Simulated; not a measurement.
# LaHg: stress in a strained cell

LaHg is deformed so: equal xx and yy strain of -2 %. What stress and forces result, by LAPW, PAW and all-electron datasets made for the crystal?

Method: DFT LDA, scalar-relativistic.

## (1) The system as given

The structure is cubic, space group Pm-3m (No. 221). Conventional cell: a = 3.837 Å, b = 3.837 Å, c = 3.837 Å, α = 90.00°, β = 90.00°, γ = 90.00°. La (site symmetry m-3m) has 8 Hg at 3.32 Å as nearest neighbours. Hg (site symmetry m-3m) has 8 La at 3.32 Å as nearest neighbours.

Coordinates:

```cif
data_structure
_symmetry_space_group_name_H-M 'Pm-3m'
_symmetry_Int_Tables_number 221
_cell_length_a 3.8370
_cell_length_b 3.8370
_cell_length_c 3.8370
_cell_angle_alpha 90.000
_cell_angle_beta 90.000
_cell_angle_gamma 90.000
_cell_volume 56.49
loop_
_atom_site_label
_atom_site_type_symbol
_atom_site_symmetry_multiplicity
_atom_site_Wyckoff_symbol
_atom_site_fract_x
_atom_site_fract_y
_atom_site_fract_z
_atom_site_occupancy
La1 La 1 b 0.50000 0.50000 0.50000 1
Hg1 Hg 1 a 0.00000 0.00000 0.00000 1
```

The file gives the conventional cell by its symmetry; the runs use the cell typed in the input.

Atoms are numbered in the order of the input: La1, Hg2.

## (2) After the deformation

Space group Pm-3m before, P4/mmm after.

## (3) LAPW, all electrons

The input, input.yaml:

```yaml
crystal:
  lattice:
    - [3.76026, 0.0, 0.0]
    - [0.0, 3.76026, 0.0]
    - [0.0, 0.0, 3.837]
  atoms:
    - { symbol: La, position: [0.5, 0.5, 0.5] }
    - { symbol: Hg, position: [0.0, 0.0, 0.0] }
kpoints:
  mp_grid: { grid: [11, 11, 11] }
  band_path:
    path:
      - [0.0, 0.0, 0.0]
      - [0.0, 0.5, 0.0]
      - [0.5, 0.5, 0.0]
      - [0.0, 0.0, 0.0]
      - [0.0, 0.0, 0.5]
      - [0.0, 0.5, 0.5]
      - [0.5, 0.5, 0.5]
      - [0.0, 0.0, 0.5]
      - [0.0, 0.5, 0.0]
    npoints: 5
scf:
  occupations: { method: fermi_dirac, width: 0.08 }
hamiltonian:
  xc: lda
  pseudopotentials: { kind: all_electron, lapw: { basis_error: 0.001 } }
output:
  forces: true
  stress: true
  eigenvalues: true
```

Launch:

```bash
$ dft run input.yaml --threads 1 --pin off --max-ram 3072MiB --backend cpu --events-out ev --progress --plain --runs-dir out
```

What it wrote, shortened:

```text
LAPW: plane waves up to 6.619 Å⁻¹, error target 1.0e-3 eV per atom; small_component_spin mean_spin; La in spheres of 1.571 Å, 29 of its electrons in bands, Dirac shells []; Hg in spheres of 1.708 Å, 34 of its electrons in bands, Dirac shells []
[...]
Pseudopotentials: kind: all_electron
Pseudopotential: La, LAPW, valence charge 29, Koelling and Harmon's equation, gaussian nucleus
Pseudopotential: Hg, LAPW, valence charge 34, Koelling and Harmon's equation, gaussian nucleus
Functional definition: SPW92
[...]
Crystal: 2 atoms, lattice volume = 54.253 Å³
Basis set: ecut = 166.94311205570293 eV, 253 PW (Γ), exchange–correlation at level 2
Bands: 38, of which v1, the nominal top of the filled ones, is band 32 counted from 1 (31 counted from 0)
Symmetry: 16 space group operations
Space group: P4/mmm (ITA 123), of the structure as read, at distance tolerance 3.8e-5 Å
k-points: 126 of 1331
[...]
SCF iter   1: F=—  HF=-764475.165496 eV  |F-HF|=—  |Δ(HF+E_count)|=         —  Δρ=1.50e-2  dr2=2.77e-1  ethr=4.39e-4  ⟨swp⟩=2.2  Hψ=29684  notcnv=0
[...]
SCF iter  10: F=-764474.597309 eV  HF=-764474.597309 eV  |F-HF|=2.76e-8  |Δ(HF+E_count)|=   5.24e-7  Δρ=4.42e-6  dr2=2.48e-8  ethr=1.99e-10  ⟨swp⟩=3.0  Hψ=15855  notcnv=0
[...]
NSCF: frozen V_eff on 41 k-points
SCF converged after 10 iterations
Free energy (F): -764474.597309 eV
[...]
E sigma→0 (E₀):  -764474.569948 eV
Entropy (-TS):   -0.054723 eV (-27.361 meV/atom)
Fermi energy:    17.748930 eV
[...]
--- Forces (eV/Å), atoms counted from 1 ---
  atom   1  La     0.00000000    -0.00000000     0.00000000
  atom   2  Hg    -0.00000000    -0.00000000     0.00000000
[...]
--- Stress (GPa, compression-positive) ---
        0.654333       0.000000       0.000000
        0.000000       0.654333       0.000000
        0.000000       0.000000       0.340979
  P = ⅓ Tr σ = 0.5499 GPa (5.499 kbar)
--- Band table (eV; the first three rows and the last of 126) ---
[...]
```

It took 44 s on 1 thread of Intel Xeon Platinum 8375C at 2.90GHz (Ice Lake), shared host; peak memory 0.55 GiB.

Read from it: pressure 0.55 GPa; no gap.

## (4) PAW on the default files

The input, input.yaml:

```yaml
crystal:
  lattice:
    - [3.76026, 0.0, 0.0]
    - [0.0, 3.76026, 0.0]
    - [0.0, 0.0, 3.837]
  atoms:
    - { symbol: La, position: [0.5, 0.5, 0.5] }
    - { symbol: Hg, position: [0.0, 0.0, 0.0] }
kpoints:
  mp_grid: { grid: [11, 11, 11] }
scf:
  occupations: { method: fermi_dirac, width: 0.08 }
hamiltonian:
  xc: lda
  pseudopotentials: { kind: paw }
output:
  forces: true
  stress: true
  eigenvalues: true
  efg: { contact_densities: true }
```

Launch:

```bash
$ dft run input.yaml --threads 1 --pin off --max-ram 3072MiB --backend cpu --events-out ev --progress --plain --runs-dir out
```

What it wrote, shortened:

```text
La, Hg: output.efg is read without spin–orbit coupling, which moves field gradients at and beside such atoms by some per cent and up to a factor of two; PAW files take it under magnetization.noncollinear and magnetization.spin_orbit
[...]
Pseudopotentials: kind: paw
Pseudopotential: La, paw, valence charge 11, recommended cutoff 420 eV (normal)
Pseudopotential: Hg, paw, valence charge 20, recommended cutoff 420 eV (normal)
[... 1 set-up line as earlier in the session ...]
[...]
Crystal: 2 atoms, lattice volume = 54.253 Å³
Basis set: ecut = 420 eV, 1029 PW (Γ)
Bands: 20, of which v1, the nominal top of the filled ones, is band 16 counted from 1 (15 counted from 0)
[... 2 set-up lines as earlier in the session ...]
k-points: 126 of 1331
[...]
  atom   2  Hg     0.00000000     0.00000000     0.00000000
[...]
--- Stress (GPa, compression-positive) ---
        0.630505       0.000000       0.000000
        0.000000       0.630505       0.000000
        0.000000       0.000000       0.318416
  P = ⅓ Tr σ = 0.5265 GPa (5.265 kbar)
--- PAW observables at the nuclei: V_zz in 10²¹ V/m², potentials from the cell's mean, atoms counted from 1 ---
  atom   1  La V_zz =    -1.182589   η = 0.0000   by run symmetry: allowed
            electrostatic potential = -9880.326631 V   contact ρ = 2238462.347044 e/Å³
  atom   2  Hg V_zz =    -0.100475   η = 0.0000   by run symmetry: allowed
            electrostatic potential = -16795.294013 V   contact ρ = 14075756.002072 e/Å³
--- Band table (eV; the first three rows and the last of 126) ---
  k-point 0: bands = ["-101.3364", "-49.6046", "-49.6008", "-49.6008", "-18.6666", "-2.0618", "-1.9979", "-1.9979", "6.5289", "6.5345", "7.0176", "7.0176", "7.0372", "7.0484", "14.2464", "14.2973", "15.7555", "15.8142", "15.8142", "15.8811"]
[...]
```

Run time: 8.2 s. Hardware: 1 thread of Intel Xeon Platinum 8375C at 2.90GHz (Ice Lake), shared host; peak memory 0.52 GiB.

Read from it: pressure 0.53 GPa; no gap; Vzz La1 -1.18 (η = 0.00), Hg2 -0.10 (η = 0.00) (10²¹ V/m²).

## (5) Datasets made for this crystal

input.yaml, as its differences from that of step 4:

```diff
@@ -14,3 +14,3 @@
   xc: lda
-  pseudopotentials: { kind: paw }
+  pseudopotentials: { kind: all_electron, datasets: crystal }
 output:
```

Launch:

```bash
$ dft run input.yaml --threads 1 --pin off --max-ram 3072MiB --backend cpu --events-out ev --progress --plain --runs-dir out
```

What it wrote, shortened:

```text
[...]
band count auto-derived: 24 (N_el = 23.0; filled up to band 12; 16 by the electrons, moments and atoms)
La, Hg: output.efg is read without spin–orbit coupling, which moves field gradients at and beside such atoms by some per cent and up to a factor of two; PAW files take it under magnetization.noncollinear and magnetization.spin_orbit
[...]
[... 1 set-up line as earlier in the session ...]
Pseudopotential: La, paw, valence charge 11, recommended cutoff 260 eV (normal), Koelling and Harmon's equation, gaussian nucleus
Pseudopotential: Hg, paw, valence charge 12, recommended cutoff 260 eV (normal), Koelling and Harmon's equation, gaussian nucleus
[... 1 set-up line as earlier in the session ...]
[...]
Crystal: 2 atoms, lattice volume = 54.253 Å³
Basis set: ecut = 260 eV, 495 PW (Γ)
Bands: 24, of which v1, the nominal top of the filled ones, is band 12 counted from 1 (11 counted from 0)
[...]
  atom   2  Hg    -0.00000000    -0.00000000     0.00000000
[...]
--- Stress (GPa, compression-positive) ---
        0.653364       0.000000       0.000000
        0.000000       0.653364       0.000000
        0.000000       0.000000       0.340121
  P = ⅓ Tr σ = 0.5489 GPa (5.489 kbar)
--- PAW observables at the nuclei: V_zz in 10²¹ V/m², potentials from the cell's mean, atoms counted from 1 ---
  atom   1  La V_zz =    -1.191529   η = 0.0000   by run symmetry: allowed
            electrostatic potential = -9875.477771 V   contact ρ = 2237975.352480 e/Å³
  atom   2  Hg V_zz =    -0.098695   η = 0.0000   by run symmetry: allowed
            electrostatic potential = -16788.564180 V   contact ρ = 14066518.450560 e/Å³
--- Band table (eV; the first three rows and the last of 126) ---
  k-point 0: bands = ["-15.2318", "1.3699", "1.4337", "1.4337", "9.9580", "9.9638", "10.4480", "10.4480", "10.4661", "10.4786", "17.6763", "17.7273", "19.2022", "19.2613", "19.2613", "19.3300", "19.3576", "19.3576", "19.5815", "22.2664", "22.2664"]
[...]
```

It took 23 s on 1 thread of Intel Xeon Platinum 8375C at 2.90GHz (Ice Lake), shared host; peak memory 0.71 GiB.

In short: pressure 0.55 GPa; no gap; Vzz La1 -1.19 (η = 0.00), Hg2 -0.10 (η = 0.00) (10²¹ V/m²).

## (6) Side by side

Stress (GPa, compression positive):

```tsv
method	xx	yy	zz	yz	xz	xy
LAPW	0.65	0.65	0.34	0.00	0.00	0.00
PAW	0.63	0.63	0.32	0.00	0.00	0.00
crystal datasets	0.65	0.65	0.34	0.00	0.00	0.00
```

```
          method  pressure (GPa)  Vzz La1 (10²¹ V/m²)  Vzz Hg2 (10²¹ V/m²)  SCF cycles, all passes
            LAPW            0.55                    –                    –                      10
             PAW            0.53                -1.18                -0.10                       6
crystal datasets            0.55                -1.19                -0.10                       9
```

## (7) What came out

| quantity | value |
| --- | --- |
| pressure | LAPW 0.55, PAW 0.53, crystal datasets 0.55 GPa |
| largest shear or deviatoric stress (LAPW) | 0.21 GPa |

In words: The largest part of the stress beyond the pressure is 0.21 GPa in size, in the zz component; the atoms are carried along and not relaxed. No run of the undeformed cell stands beside it, so the pressure holds what the given cell had before the change. PAW: stress within 0.02 GPa of LAPW. Crystal datasets: stress within 0.01 GPa of LAPW. Spin-orbit coupling is left out, though the cell holds Hg; in elements this heavy it can shift bands and gaps by tenths of an eV.
